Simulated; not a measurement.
Runs of the program on HfB. The structure is cubic, space group Fm-3m (No. 225). The conventional cell has a = 4.620 Å, b = 4.620 Å, c = 4.620 Å, α = 90.00°, β = 90.00°, γ = 90.00°. Hf (site symmetry m-3m) has 6 B at 2.31 Å as nearest neighbours. Around B (site symmetry m-3m) lie 6 Hf at 2.31 Å.

```tsv
task	level	spin	cell	k mesh	points for each segment of the path	gap on the mesh (eV)	pressure (GPa)	relaxed volume (Å³/atom)
band structure	PBE	off	as given	10 × 10 × 10	14	none	29.6	-
band structure	PBE	SOC, no magnetisation	as given	7 × 7 × 7	14	none	28.6	-
relaxation of cell and atoms	LDA	off	relaxed	10 × 10 × 10	-	none	0.0	(a)
band structure	LDA	SOC, no magnetisation	as given	7 × 7 × 7	14	none	16.9	-
relaxation of cell and atoms	PBEsol	off	relaxed	10 × 10 × 10	-	none	0.0	13.72
```

Alike in all rows: potentials or basis built-in PAW; cutoff (eV) 420; smearing fermi-dirac 0.05 eV.

Q: Estimate the missing entries.

A: (a) 13.38.

Caveats: the PAW data sets come from PBE, with cores solved anew for the run's functional, which leaves a small shift of forces and pressure (some runs); the pressure on the cell as given is tens of GPa (some runs); the plane-wave basis is chosen anew once the cell has moved, so the energies of steps on either side of that aren't comparable (some runs); spin-orbit coupling is left out, which moves the levels of the heavy elements (some runs); so large a pressure means that the cell lies far from this level's equilibrium, or that cutoff or potentials fall short (some runs); the volume moved by +11 % from the deposited cell, more than functionals usually miss (some runs).

A k mesh can miss the band edges, and rows without SOC leave out spin-orbit coupling on Hf.

A gap of «none» marks a metal or a gap under the smearing width.

Wall times with 2 atoms in the input: PBE band structure, 1.6 s; LDA cell relaxation, 4.2 s; PBEsol cell relaxation, 5.6 s; LDA band structure with spin-orbit coupling, 9.1 s; PBE band structure with spin-orbit coupling, 9.2 s. They ran on 2 threads of Arm Neoverse V2. Launch command: `dft run input.yaml --threads 2 --pin off --max-ram 5632MiB --backend cpu --events-out ev --progress --plain --runs-dir out`. The times give a sense of scale, and aren't a controlled comparison. The hosts were shared, and the program was a development build.
